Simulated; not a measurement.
**Sn3Se: single point**

What energy and properties does Sn3Se have at the given structure? The task is a single point, for Sn3Se.

All numbers are computed with an electronic-structure code, driven from Python. Level of theory: DFT PBEsol, plane waves, PAW.

### 1 The system

It takes space group P1 (No. 1, triclinic). Conventional cell: a = 5.279 Å, b = 5.279 Å, c = 5.279 Å, α = 60.00°, β = 60.00°, γ = 60.00°. Sn (site symmetry 1) is surrounded by 4 Sn at 3.15 to 3.31 Å and 4 Se at 3.20 to 3.26 Å. Sn (site symmetry 1) has 4 Sn at 3.14 to 3.29 Å and 4 Se at 3.18 to 3.30 Å as nearest neighbours. Sn (site symmetry 1) is surrounded by 8 Sn at 3.14 to 3.31 Å and 6 Se at 3.66 to 3.81 Å. Around Se (site symmetry 1) lie 14 Sn at 3.18 to 3.81 Å.

The script holds or builds the structure itself.

### 2 The script

Contents of run_scf.py:

```python
# -*- coding: utf-8 -*-
"""Self-consistent field of Sn3Se at the given structure with displaced atoms."""

from pathlib import Path

import dft as az
import matplotlib.pyplot as plt
import numpy as np
from pymatgen.core import Lattice, Structure
from pymatgen.io.ase import AseAtomsAdaptor

pmg_structure = Structure(
    Lattice([[0.0, 3.73314, 3.73314], [3.73314, 0.0, 3.73314], [3.73314, 3.73314, 0.0]]),
    ["Sn", "Sn", "Sn", "Se"],
    [
        [0.25989, 0.2504, 0.24193],
        [0.74544, 0.74851, 0.75082],
        [0.49304, 0.51174, 0.51057],
        [0.00721, 0.00359, 0.99834],
    ],
)
crystal = az.Crystal.from_ase(AseAtomsAdaptor.get_atoms(pmg_structure))

# the calculation
calc = (
    crystal.calculation()
    .occupations("fermi_dirac", width=0.05)
    .kpoints(4)
    .functional("pbesol")
    .stress()
    .density()
    .potential()
    .electron_localization_function()
    .output_files(volumetric_format="npy")
)
history = []
outcome = calc.session().plan().execute(on_event=lambda event: history.append(event["data"]["dr2_ev"]) if event["event"] == "scf_iter" else None)
summary = outcome.report
print("density residual by iteration (eV):", " ".join(f"{value:.1e}" for value in history[:40]))

for key in ("converged", "n_iterations", "n_electrons", "n_kpoints", "n_pw", "n_symmetry_ops", "free_energy_ev", "fermi_energy_ev"):
    print(f"{key:18s} {summary[key]}")

# pressure is a third of the trace
print("pressure by term (GPa)")
for term, tensor in summary["stress_terms_gpa"].items():
    if np.any(tensor):
        print(f"  {term:28s} {np.trace(np.array(tensor)) / 3:12.3f}")
print(f"  {'total':28s} {np.trace(np.array(summary['stress_gpa'])) / 3:12.3f}")

field = sum(channel.density_e_per_ang3 for channel in outcome.density().channels[:2])
fig, ax = plt.subplots(figsize=(4, 3.4))
shown = ax.imshow(np.log10(np.clip(field[:, :, 0].T, 1e-3, None)), origin="lower", extent=(0, 1, 0, 1))
fig.colorbar(shown, label="log10 density (e/A^3)")
ax.set(xlabel="fraction of grid vector 1", ylabel="fraction of grid vector 2")
fig.savefig("density_plane.png", dpi=100)
print(f"plane through the origin: {field[:, :, 0].min():.4f} to {field[:, :, 0].max():.4f} e/A^3")

folder = Path(outcome.write_results("fields"))
print("densities in e/A^3, potentials in eV, ELF without unit")
for name in sorted(p.name for p in folder.glob("*.npy")):
    field = np.load(folder / name)
    print(f"{name:16s} {str(field.shape):16s} min {field.min():10.4f}  mean {field.mean():10.4f}  max {field.max():10.4f}")
```

### 3 The run

The run is started by

```
python run_scf.py
```

What it wrote:

```text
DeckWarning: basis.ecutwfc = 420 eV, auto-derived from the records' recommended cutoffs: set by Sn (normal level)
density residual by iteration (eV): 4.9e-02 1.6e-02 1.0e-03 1.9e-04 8.8e-06 1.6e-06 1.9e-07 9.2e-09
converged          True
n_iterations       8
n_electrons        58.0
n_kpoints          36
n_pw               2085
n_symmetry_ops     1
free_energy_ev     -23273.382402398565
fermi_energy_ev    10.541628718093135
pressure by term (GPa)
  kinetic                           693.080
  hartree                          1377.351
  ewald                           -3033.854
  local_pseudopotential            2153.303
  nonlocal_pseudopotential         -355.494
  augmentation                     -613.727
  nlcc                            -1530.071
  xc                               1305.859
  augmentation_tail                  -0.000
  scf_correction                      0.001
  pulay_correction                    0.031
  total                              -3.522
plane through the origin: 0.0765 to 44.5109 e/A^3
densities in e/A^3, potentials in eV, ELF without unit
elf.npy          (36, 36, 36)     min     0.0010  mean     0.3094  max     0.7961
rho.npy          (36, 36, 36)     min     0.0713  mean     0.5574  max    44.5109
v_es.npy         (36, 36, 36)     min   -11.4878  mean     8.2118  max    71.9971
v_tot.npy        (36, 36, 36)     min   -27.7288  mean    -2.3828  max    25.0726
```

(Warnings from the package without file and line.)

It took 18 s on 1 thread of Arm Neoverse V2, shared host; peak memory 0.52 GiB.

Lines on the test bed's own set-up are left out of the output.

A comment line of the script is reworded here; the code is as run.

### 4 What the engine kept of the run

The report of the run holds:

| item | value |
| --- | --- |
| SCF cycles in all | 8 |
| k-points solved | 36 |
| plane waves | 2085 |
| bands | 35 |
| valence electrons | 58 |
| free energy (eV) | -23273.38240 |
| Fermi level (eV) | 10.542 |
| lowest empty less highest filled level on the mesh, by band count (eV) | -2.143 |
| pressure (GPa; positive when compressed) | -3.52 |

### 5 Fields in real space

Density in a lattice plane of the grid's cell (edges 5.28 and 5.28 Å, at 0.004 of the third edge), which holds Se.

Ten even steps from '0' (0.07 e/Å³) to '9' (43.47 e/Å³):
```
553100000000000000000002
111000000000000000000000
000000000000000000000000
000000000000000000000000
000000000000000000000000
000000000000000000000000
000000000000000000000000
000000000000000000000000
000000000000000000000000
000000000000000000000000
000000000000000000000000
000000000000000000000000
000000000000000000000000
000000000000000000000000
000000000000000000000000
000000000000000000000000
000000000000000000000000
100000000000000000000011
520000000000000000000025
972000000000000000000015
```
Columns run along the first of these edges and rows up along the second, over one cell in 24 and 20 even steps from the bottom left corner. Atoms in the plane (fractional): Se at (0.01, 1.00).

ELF in the same plane.

Values, 12 rows by 12 columns:
```
0.53 0.50 0.76 0.69 0.30 0.18 0.22 0.22 0.17 0.26 0.65 0.78
0.78 0.78 0.78 0.69 0.35 0.22 0.31 0.34 0.31 0.22 0.32 0.66
0.55 0.68 0.69 0.57 0.29 0.22 0.32 0.34 0.35 0.33 0.21 0.27
0.16 0.26 0.32 0.27 0.18 0.17 0.30 0.34 0.35 0.35 0.31 0.16
0.12 0.16 0.21 0.21 0.17 0.14 0.22 0.33 0.34 0.34 0.33 0.20
0.13 0.21 0.32 0.34 0.32 0.23 0.16 0.22 0.31 0.32 0.30 0.20
0.13 0.21 0.34 0.35 0.35 0.34 0.23 0.14 0.17 0.21 0.21 0.16
0.18 0.17 0.31 0.34 0.34 0.34 0.32 0.18 0.16 0.26 0.31 0.27
0.57 0.31 0.23 0.32 0.34 0.34 0.32 0.22 0.25 0.53 0.67 0.68
0.78 0.68 0.37 0.23 0.30 0.33 0.31 0.22 0.29 0.66 0.78 0.78
0.49 0.76 0.68 0.31 0.18 0.23 0.23 0.18 0.24 0.66 0.78 0.56
0.12 0.45 0.77 0.58 0.19 0.14 0.15 0.14 0.16 0.52 0.78 0.55
```
Columns run along the first of these edges and rows up along the second, over one cell in 12 and 12 even steps from the bottom left corner. Atoms in the plane (fractional): Se at (0.01, 1.00).

Both are smooth fields of the valence electrons: close to the nuclei they are not physical.

The highest ELF values outside the cores: 0.80 in the shell around Se, 0.8 Å from Se; 0.47 on the Sn–Sn line, 1.5 Å from Sn.

### 6 What came out

```
                     quantity                                value
                  free energy  -23273.3824 eV (-5818.3456 eV/atom)
              gap on the mesh                                 none
                     pressure                            -3.52 GPa
highest ELF outside the cores         0.80, in the shell around Se
```

What this shows: The mesh shows no gap. The pressure of -3.5 GPa means that the cell would shrink if relaxed at this level. Notes:
- For a metal this k-point mesh is coarse: on a finer one energies can move by several to tens of meV an atom and pressures by half a GPa or more, differences at one mesh by less.
- Only differences from the Fermi energy are physical; the zero of the scale is a convention.
- Pressure is positive in compression.
- Densities and potentials on the grid are those of the valence electrons, and inside the cores they hang on the potentials used.
- The cell is a database structure, distorted on purpose. Whether this is the phase that is stable at ambient conditions was not tested.
